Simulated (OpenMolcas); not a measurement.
# HF/ANO-S-VDZP run of AsH3 (arsine), part 1 of 2

What is the vertical singlet–triplet gap of AsH3 (arsine) at HF/ANO-S-VDZP? 

The results are computed with OpenMolcas 26.06.

**The experiment to reproduce.**

NIST CCCBDB quotes, for the gas: dipole moment 0.2 D.

The runs below are set against these values where they give the same quantity.

### Step 1. The system as given

AsH3: 4 atoms, total charge 0, spin state singlet. As SMILES, `[AsH3]`. The coordinates come from a PBE0-D4/def2-TZVP relaxation.

Bond lengths: As1–H2 1.522 Å, As1–H3 1.522 Å, As1–H4 1.522 Å. Angles: H2–As1–H3 92.0°, H2–As1–H4 92.0°, H3–As1–H4 92.0°.

### Step 2. The energy at HF/ANO-S-VDZP

geom.xyz

```xyz
4

As    -0.215800     0.487600    -0.346000
H      0.349900     0.630300     1.059400
H     -1.068000    -0.705500     0.061100
H      0.933900    -0.412500    -0.774500
```

job.inp

```
&GATEWAY
Coord=geom.xyz
Basis=ANO-S-VDZP
Group=NoSym
&SEWARD
&SCF
PrOrbitals=0
```

Started as:

```
export MOLCAS_MEM=1860
pymolcas job.inp > job.log
```

The log of the run:

```text
--- Start Module: gateway ---

                                              &GATEWAY

                       available to each process: 1.9 GB of memory, 1 thread

++    Symmetry information:
      ---------------------

                    Character Table for C1

                             E
                    a        1  x, y, xy, Rz, z, xz, Ry, yz, Rx, I
--

++    Basis set information:
      ----------------------

      Basis set label: AS.ANO-S...5S4P2D.

      Electronic valence basis set:
      ------------------
      Associated Effective Charge  33.000000 au
      Associated Actual Charge     33.000000 au
      Nuclear Model: Point charge

      Shell  nPrim  nBasis  Cartesian Spherical Contaminant
         s      17       5        X
         p      15       4        X
         d       9       2                 X

      Basis set label: H.ANO-S...2S1P.

      Electronic valence basis set:
      ------------------
      Associated Effective Charge   1.000000 au
      Associated Actual Charge      1.000000 au
      Nuclear Model: Point charge

      Shell  nPrim  nBasis  Cartesian Spherical Contaminant
         s       7       2        X
         p       3       1        X
--

++    Molecular structure info:
      -------------------------

                    ************************************************
                    **** Cartesian Coordinates / bohr, angstrom ****
                    ************************************************

     Center  Label                x              y              z                     x              y              z
        1      AS1             -0.407803       0.921430      -0.653845             -0.215800       0.487600      -0.346000
        2      H2               0.661215       1.191094       2.001976              0.349900       0.630300       1.059400
        3      H3              -2.018228      -1.333202       0.115462             -1.068000      -0.705500       0.061100
        4      H4               1.764815      -0.779512      -1.463593              0.933900      -0.412500      -0.774500

                    ***************************************
                    *    InterNuclear Distances / bohr    *
                    ***************************************

               1 AS1           2 H2            3 H3            4 H4
    1 AS1      0.000000
    2 H2       2.875570        0.000000
    3 H3       2.875529        4.136474        0.000000
    4 H4       2.875616        4.136592        4.136593        0.000000

                    *******************************************
                    *    InterNuclear Distances / angstrom    *
                    *******************************************

               1 AS1           2 H2            3 H3            4 H4
    1 AS1      0.000000
    2 H2       1.521686        0.000000
    3 H3       1.521665        2.188928        0.000000
    4 H4       1.521710        2.188990        2.188991        0.000000

                    **************************************
                    *    Valence Bond Angles / degree    *
                    **************************************
                          Atom centers                 Phi
                      2 H2       1 AS1      3 H3        91.99
                      2 H2       1 AS1      4 H4        91.99
                      3 H3       1 AS1      4 H4        91.99
--

            Nuclear Potential Energy             35.15317793 au

--- Stop Module: gateway /rc=_RC_ALL_IS_WELL_ ---

--- Start Module: seward ---

                                              &SEWARD

                       available to each process: 1.9 GB of memory, 1 thread

               SEWARD will generate:
                  Multipole Moment integrals up to order  2
                  Kinetic Energy integrals
                  Nuclear Attraction integrals (point charge)
                  One-Electron Hamiltonian integrals
                  Velocity integrals
                  Orbital angular momentum around ( -0.3867   0.8738  -0.6200 )
                  Velocity quadrupole around ( -0.3867   0.8738  -0.6200 )
                  Two-Electron Repulsion integrals

                   Integrals are discarded if absolute value <: 1.00E-14
                   Integral cutoff threshold is set to       <: 1.00E-16

            Nuclear Potential Energy             35.15317793 au

      Basis set specifications :
      Symmetry species         a
      Basis functions           42

--- Stop Module: seward /rc=_RC_ALL_IS_WELL_ ---
--- Module seward spent 1 second ---

--- Start Module: scf ---

                                                &SCF

                       available to each process: 1.9 GB of memory, 1 thread

++    Input section:
      --------------

      Header of the integral files:

      Cartesian coordinates in angstrom:
      -----------------------------------------------------
      No.  Label        X            Y            Z
      -----------------------------------------------------
       1   AS1       -0.21580000   0.48760000  -0.34600000
       2   H2         0.34990000   0.63030000   1.05940000
       3   H3        -1.06800000  -0.70550000   0.06110000
       4   H4         0.93390000  -0.41250000  -0.77450000
      -----------------------------------------------------
      Nuclear repulsion energy =   35.15317793
--

++    Orbital specifications:
      -----------------------

      Symmetry species               1
                                     a
      Frozen orbitals                0
      Occupied orbitals             18
      Secondary orbitals            24
      Deleted orbitals               0
      Total number of orbitals      42
      Number of basis functions     42
--

      Molecular charge                           0.000

++    Optimization specifications:
      ----------------------------

      SCF Algorithm: Conventional
      Minimized density differences are used
      Number of density matrices in core                 5
      Maximum number of NDDO SCF iterations            400
      Maximum number of HF SCF iterations              400
      Threshold for SCF energy change             1.00E-09
      Threshold for density matrix                1.00E-04
      Threshold for Fock matrix                   1.50E-04
      Threshold for linear dependence             1.00E-09
      Threshold at which DIIS is turned on        1.50E-01
      Maximum depth in the DIIS procedure                5
      Maximum depth in the BFGS Hessian update          30
      Threshold at which QNR/C2DIIS is turned on  7.50E-02
      Threshold for Norm(delta) (QNR/C2DIIS)      1.00E-03
      All orbitals punched on: SCFORB
--

      Input vectors read from INPORB
      Orbital file label: *Guess orbitals

++ Convergence information
                                   SCF        iterations: Energy and convergence statistics

Iter     Tot. SCF        One-elec.       Two-elec.     Energy      Max Dij or  Max Fij      DNorm      TNorm      AccCon     Time
         Energy          Energy          Energy        Change      Delta Norm                                                in Sec.

 The total and one-electron energies are shifted by a value of      2000. a.u.

   1  -235.848248185 -1181.155994540   910.154568426   0.00E+00    2.06E-01*   9.99E-02*    8.35E+00   2.56E+02   None         0.
   2  -235.952811433 -1188.061504185   916.955514824  -1.05E-01*   3.16E-02*   1.60E-02*    6.90E-01   2.57E+02   EDIIS        0.
   3  -235.956891047 -1186.522123206   915.412054231  -4.08E-03*   1.54E-02*   4.05E-03*    2.18E-01   2.57E+02   c2DIIS       0.
   4  -235.957279547 -1186.896157352   915.785699877  -3.89E-04*   5.70E-03*   1.75E-03*    5.55E-02   2.57E+02   QNRc2DIIS    0.
   5  -235.957338746 -1186.810143073   915.699626398  -5.92E-05*   3.75E-03*   7.67E-04*    1.30E-02   2.57E+02   QNRc2DIIS    0.
   6  -235.957349240 -1186.831579257   915.721052089  -1.05E-05*   2.16E-04    7.42E-05     2.18E-03   2.57E+02   QNRc2DIIS    0.
   7  -235.957349371 -1186.822634097   915.712106797  -1.32E-07*   1.02E-04    2.47E-05     2.63E-04   2.57E+02   QNRc2DIIS    0.
   8  -235.957349380 -1186.823009571   915.712482263  -8.88E-09*   7.54E-06    2.97E-06     5.23E-05   2.57E+02   QNRc2DIIS    0.
   9  -235.957349380 -1186.823044496   915.712517187  -8.05E-11    9.09E-07    4.03E-07     5.99E-05   2.57E+02   QNRc2DIIS    0.

       Convergence after   9 Iterations
--

 *****************************************************************************************************************************
 *                                             SCF/KS-DFT Program, Final results                                             *
 *                                                       Final Results                                                       *
 *****************************************************************************************************************************

::    Total SCF energy                              -2235.9573493804
      One-electron energy                           -3186.8230444960
      Two-electron energy                             915.7125171873
      Nuclear repulsion energy                         35.1531779282
      Kinetic energy (interpolated)                  2235.9351990302
      Virial theorem                                    1.0000099065
      Total spin, S(S+1)                                0.0000000000
      Total spin, S                                     0.0000000000
      Max non-diagonal density matrix element           0.0000009134
      Max non-diagonal Fock matrix element              0.0000000599

      No orbitals printed

++    Molecular charges:
      ------------------

      Mulliken charges per centre
      ---------------------------

                AS1     H2      H3      H4
      Total   32.8035  1.0655  1.0655  1.0655

      N-E      0.1965 -0.0655 -0.0655 -0.0655

      Total electronic charge=   36.000000

      Total            charge=   -0.000000
--

++    Static properties:
      ------------------

      LoProp Charges per center

                   AS1      H2       H3       H4
      Nuclear     33.0000   1.0000   1.0000   1.0000
      Electronic -32.8670  -1.0443  -1.0443  -1.0443

      Total        0.1330  -0.0443  -0.0443  -0.0443
--

++    Natural Bond Order analysis
      ---------------------------
      Based on LoProp computed density
      -------------------------------------------------------------------------------------
      Atom A       Atom B       Bond Order
      -------------------------------------------------------------------------------------
      NBO located      0.995 non-bonded electrons on atom AS1
      NBO located      1.002 non-bonded electrons on atom AS1
      NBO located      1.001 non-bonded electrons on atom AS1
      NBO located      0.999 non-bonded electrons on atom AS1
      NBO located      0.999 non-bonded electrons on atom AS1
      NBO located      0.999 non-bonded electrons on atom AS1
      NBO located      0.999 non-bonded electrons on atom AS1
      NBO located      1.000 non-bonded electrons on atom AS1
      NBO located      1.000 non-bonded electrons on atom AS1
      NBO located      1.000 non-bonded electrons on atom AS1
      NBO located      1.000 non-bonded electrons on atom AS1
      NBO located      1.000 non-bonded electrons on atom AS1
      NBO located      1.000 non-bonded electrons on atom AS1
      NBO located      1.000 non-bonded electrons on atom AS1
      The remaining    5.051 electrons are to be considered as diffuse
--

++    Molecular properties:
      ---------------------

      Charge (e):
                      =   -0.0000
      Dipole Moment (debye):
      Origin of the operator (angstrom)=   -0.2046    0.4624   -0.3281
                   X=  1.2115E-01               Y= -2.7389E-01               Z=  1.9434E-01           Total=  3.5701E-01
      Quadrupole Moment (debye*angstrom):
      Origin of the operator (angstrom)=   -0.2046    0.4624   -0.3281
                  XX= -2.0077E+01              XY=  6.1935E-01              XZ= -4.3947E-01              YY= -2.1202E+01
                  YZ=  9.9298E-01              ZZ= -2.0507E+01
      In traceless form (debye*angstrom)
                  XX=  7.7797E-01              XY=  9.2902E-01              XZ= -6.5921E-01              YY= -9.1019E-01
                  YZ=  1.4895E+00              ZZ=  1.3222E-01
--

--- Stop Module: scf /rc=_RC_ALL_IS_WELL_ ---

.##################.
.# Happy landing! #.
.##################.

    Timing: Wall=2.09 User=1.71 System=0.38
```

It took 2.3 s on 1 thread of Arm Neoverse V1, shared host; peak memory 0.38 GiB.

(Continued in part 2 of 2.)
